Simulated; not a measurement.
# BePd: a listed cell, distorted in several ways

Aim: see how energy, forces, stress and gap of BePd answer to moves of single atoms, distortions along a subgroup's directions. Nothing is relaxed unless a step says so.

Method: DFT PBEsol, scalar-relativistic, plane waves, PAW.

## Step 1: The starting structure

Symmetry: Pm-3m, No. 221, cubic system. Conventional cell: a = 2.813 Å, b = 2.813 Å, c = 2.813 Å, α = 90.00°, β = 90.00°, γ = 90.00°. Around Be (site symmetry m-3m) lie 8 Pd at 2.44 Å. Around Pd (site symmetry m-3m) lie 8 Be at 2.44 Å.

Coordinates:

```
Be Pd
1.0
     2.81300    0.00000    0.00000
     0.00000    2.81300    0.00000
     0.00000    0.00000    2.81300
Be Pd
1 1
Direct
  0.00000 0.00000 0.00000
  0.50000 0.50000 0.50000
```

The structure comes from the Crystallography Open Database.

## Step 2: One atom moved

The change: atom 1 (Be) moved by 0.04 Å.

File input.yaml:

```yaml
crystal:
  lattice:
    - [2.813, 0.0, 0.0]
    - [0.0, 2.813, 0.0]
    - [0.0, 0.0, 2.813]
  atoms:
    - { symbol: Be, position: [-0.0080270174, -0.0085460363, 0.010881621] }
    - { symbol: Pd, position: [0.5, 0.5, 0.5] }
basis:
  ecutwfc: 420
kpoints:
  mp_grid: { grid: [14, 14, 14] }
hamiltonian:
  xc: pbesol
scf:
  occupations: { method: gaussian, width: 0.1 }
output:
  forces: true
  stress: true
  eigenvalues: true
```

Run with:

```
> dft run input.yaml --threads 1 --pin off --max-ram 1331MiB --backend cpu --events-out ev --progress --plain --runs-dir out
```

The program printed (excerpt; [...] marks lines left out):

```text
Warning: RAYON_NUM_THREADS=1 ignored (pool sized by the plan → 1); use --threads N
[...]
Pseudopotentials: kind: paw
Pseudopotential: Be, paw, valence charge 2, recommended cutoff 420 eV (normal), Be.paw
Pseudopotential: Pd, paw, valence charge 18, recommended cutoff 420 eV (normal), Pd.paw
Functional definition: PBEsol
[...]
Crystal: 2 atoms, lattice volume = 22.259 Å³
Basis set: ecut = 420 eV, 461 PW (Γ), exchange–correlation on 40×40×40 points (8 copies of the dense FFT grid, shifted against one another)
Bands: 14, of which v1, the nominal top of the filled ones, is band 10 counted from 1 (9 counted from 0)
Symmetry: 1 space group operations
Space group: P1 (ITA 1), of the structure as read, at distance tolerance 2.8e-5 Å
k-points: 1376 of 2744 (time reversal used)
[...]
SCF iter   1: F=—  HF=-6998.245645 eV  |F-HF|=—  |Δ(HF+E_count)|=         —  Δρ=9.16e-3  dr2=1.90e-2  ethr=1.77e-3  ⟨swp⟩=5.0  Hψ=109730  notcnv=0
[...]
SCF iter   6: F=-6998.241067 eV  HF=-6998.241067 eV  |F-HF|=2.40e-10  |Δ(HF+E_count)|=   3.15e-9  Δρ=1.73e-6  dr2=4.62e-10  ethr=4.79e-11  ⟨swp⟩=2.2  Hψ=58918  notcnv=0
[...]
SCF converged after 6 iterations
Free energy (F): -6998.241067 eV
[...]
E sigma→0 (E₀):  -6998.238759 eV
Entropy (-TS):   -0.004616 eV (-2.308 meV/atom)
Fermi energy:    16.798826 eV
[...]
--- Forces (eV/Å), atoms counted from 1 ---
  atom   1  Be     0.09330910     0.09931948    -0.12629027
  atom   2  Pd    -0.09334111    -0.09934389     0.12633087
[...]
--- Stress (GPa, compression-positive) ---
       -2.915989       0.065135      -0.082846
        0.065135      -2.920429      -0.088185
       -0.082846      -0.088185      -2.943803
  P = ⅓ Tr σ = -2.9267 GPa (-29.267 kbar)
--- Band table (eV; the first three rows and the last of 1376) ---
  k-point 0: bands = ["-68.5455", "-34.2047", "-34.2038", "-34.2035", "7.1119", "11.1943", "11.1945", "14.4722", "14.4759", "14.4763", "22.1796", "22.1804", "22.1832", "31.0436"]
[...]
```

Wall time 40 s (1 thread of an Arm CPU, shared host); peak memory 0.75 GiB.

## Step 3: A distortion of lower symmetry

What differs from the listed cell: strain xx, yy, zz, yz, xz, xy = +2.4, +2.4, +2.4, -1.0, -1.0, -1.0 %.

File input.yaml:

```yaml
crystal:
  lattice:
    - [2.87983688, -0.02813, -0.02813]
    - [-0.02813, 2.87983688, -0.02813]
    - [-0.02813, -0.02813, 2.87983688]
  atoms:
    - { symbol: Be, position: [0.0, 0.0, 0.0] }
    - { symbol: Pd, position: [0.5, 0.5, 0.5] }
basis:
  ecutwfc: 420
kpoints:
  mp_grid: { grid: [12, 12, 12] }
hamiltonian:
  xc: pbesol
scf:
  occupations: { method: gaussian, width: 0.1 }
output:
  forces: true
  stress: true
  eigenvalues: true
```

Run with:

```
> dft run input.yaml --threads 1 --pin off --max-ram 1331MiB --backend cpu --events-out ev --progress --plain --runs-dir out
```

The program printed (excerpt; [...] marks lines left out):

```text
Warning: RAYON_NUM_THREADS=1 ignored (pool sized by the plan → 1); use --threads N
[...]
Pseudopotentials: kind: paw
Pseudopotential: Be, paw, valence charge 2, recommended cutoff 420 eV (normal), Be.paw
Pseudopotential: Pd, paw, valence charge 18, recommended cutoff 420 eV (normal), Pd.paw
Functional definition: PBEsol
[...]
Crystal: 2 atoms, lattice volume = 23.877 Å³
Basis set: ecut = 420 eV, 461 PW (Γ), exchange–correlation on 40×40×40 points (8 copies of the dense FFT grid, shifted against one another)
Bands: 14, of which v1, the nominal top of the filled ones, is band 10 counted from 1 (9 counted from 0)
Symmetry: 12 space group operations
Space group: R-3m (ITA 166), of the structure as read, at distance tolerance 2.9e-5 Å
k-points: 189 of 1728
[...]
SCF iter   1: F=—  HF=-6998.155945 eV  |F-HF|=—  |Δ(HF+E_count)|=         —  Δρ=9.03e-3  dr2=2.03e-2  ethr=1.77e-3  ⟨swp⟩=5.0  Hψ=15117  notcnv=0
[...]
SCF iter   6: F=-6998.151369 eV  HF=-6998.151369 eV  |F-HF|=6.28e-11  |Δ(HF+E_count)|=  3.91e-11  Δρ=6.68e-7  dr2=7.57e-11  ethr=5.83e-12  ⟨swp⟩=1.7  Hψ=7690  notcnv=0
[...]
SCF converged after 6 iterations
Free energy (F): -6998.151369 eV
[...]
E sigma→0 (E₀):  -6998.149038 eV
Entropy (-TS):   -0.004664 eV (-2.332 meV/atom)
Fermi energy:    15.328127 eV
[...]
--- Forces (eV/Å), atoms counted from 1 ---
  atom   1  Be     0.00000000     0.00000000     0.00000000
  atom   2  Pd     0.00000000     0.00000000     0.00000000
[...]
--- Stress (GPa, compression-positive) ---
      -13.317795       1.177701       1.177701
        1.177701     -13.317795       1.177701
        1.177701       1.177701     -13.317795
  P = ⅓ Tr σ = -13.3178 GPa (-133.178 kbar)
--- Band table (eV; the first three rows and the last of 189) ---
  k-point 0: bands = ["-69.7414", "-35.4380", "-35.4041", "-35.4041", "6.1685", "10.2401", "10.2401", "13.1013", "13.1909", "13.1909", "20.4890", "20.6571", "20.6571", "29.0751"]
[...]
```

It took 3.5 s on 1 thread of an Arm CPU, shared host; peak memory 0.32 GiB.

## Step 4: Again, with occupations.method cold, occupations.width 0.15

Changes to input.yaml since step 3:

```diff
@@ -15,6 +15,6 @@
 scf:
-  occupations: { method: gaussian, width: 0.1 }
+  occupations: { method: cold, width: 0.15 }
 output:
   forces: true
+  eigenvalues: true
   stress: true
-  eigenvalues: true
```

Run with:

```
> dft run input.yaml --threads 1 --pin off --max-ram 1331MiB --backend cpu --events-out ev --progress --plain --runs-dir out
```

The program printed (excerpt; [...] marks lines left out):

```text
Warning: RAYON_NUM_THREADS=1 ignored (pool sized by the plan → 1); use --threads N
[...]
Pseudopotentials: kind: paw
Pseudopotential: Be, paw, valence charge 2, recommended cutoff 420 eV (normal), Be.paw
Pseudopotential: Pd, paw, valence charge 18, recommended cutoff 420 eV (normal), Pd.paw
Functional definition: PBEsol
[...]
Crystal: 2 atoms, lattice volume = 23.877 Å³
Basis set: ecut = 420 eV, 461 PW (Γ), exchange–correlation on 40×40×40 points (8 copies of the dense FFT grid, shifted against one another)
Bands: 14, of which v1, the nominal top of the filled ones, is band 10 counted from 1 (9 counted from 0)
Symmetry: 12 space group operations
Space group: R-3m (ITA 166), of the structure as read, at distance tolerance 2.9e-5 Å
k-points: 189 of 1728
[...]
SCF iter   1: F=—  HF=-6998.153862 eV  |F-HF|=—  |Δ(HF+E_count)|=         —  Δρ=9.06e-3  dr2=2.05e-2  ethr=1.77e-3  ⟨swp⟩=5.0  Hψ=15028  notcnv=0
[...]
SCF converged after 5 iterations
Stability not checked: this state was not tested for a lower state beside it, because cold or Methfessel-Paxton smearing, or corrected tetrahedra, fill the levels in a way that the test cannot read (fill_not_monotonic; see scf.lower_state_search)
Free energy (F): -6998.149286 eV
[...]
E sigma→0 (E₀):  -6998.148552 eV
Entropy (-TS):   -0.002200 eV (-1.100 meV/atom)
Fermi energy:    15.339427 eV
[...]
--- Forces (eV/Å), atoms counted from 1 ---
  atom   1  Be    -0.00000000    -0.00000000     0.00000000
  atom   2  Pd     0.00000000     0.00000000    -0.00000000
[...]
--- Stress (GPa, compression-positive) ---
      -13.322420       1.210072       1.210072
        1.210072     -13.322420       1.210072
        1.210072       1.210072     -13.322420
  P = ⅓ Tr σ = -13.3224 GPa (-133.224 kbar)
--- Band table (eV; the first three rows and the last of 189) ---
  k-point 0: bands = ["-69.7413", "-35.4375", "-35.4042", "-35.4042", "6.1686", "10.2401", "10.2401", "13.1017", "13.1907", "13.1907", "20.4893", "20.6571", "20.6571", "29.0751"]
[...]
```

Wall time 3.4 s (1 thread of an Arm CPU, shared host); peak memory 0.32 GiB.

| run | ending | energy change | pressure (GPa) | gap (eV) | force (eV/Å) | cycles | time |
| --- | --- | --- | --- | --- | --- | --- | --- |
| step 3 | converged | 0 | -13.3 | 0.00 | 0.00 | 6 | 3.5 s |
| variant | converged | +0.2 meV/atom (σ→0) | -13.3 | 0.00 | 0.00 | 5 | 3.4 s |

Changing the smearing leaves the energy as it was (+0.2 meV/atom). Cost: 5 SCF cycles against 6.

## Step 5: Summary of results

```
step                            case  energy (meV/atom)  pressure (GPa)  largest force (eV/Å)  gap on the mesh (eV)
   2                  one atom moved               +0.0            -2.9                  0.19                  0.00
   3  a distortion of lower symmetry             +44.9*           -13.3                  0.00                  0.00
```

Energies are counted from step 2, with the smearing taken to zero; a star marks another k mesh, which blurs the difference by a few meV. A gap of 0.00 means a metal on the mesh.

In words: The distorted cells of the listed formula and level are metallic on the mesh.
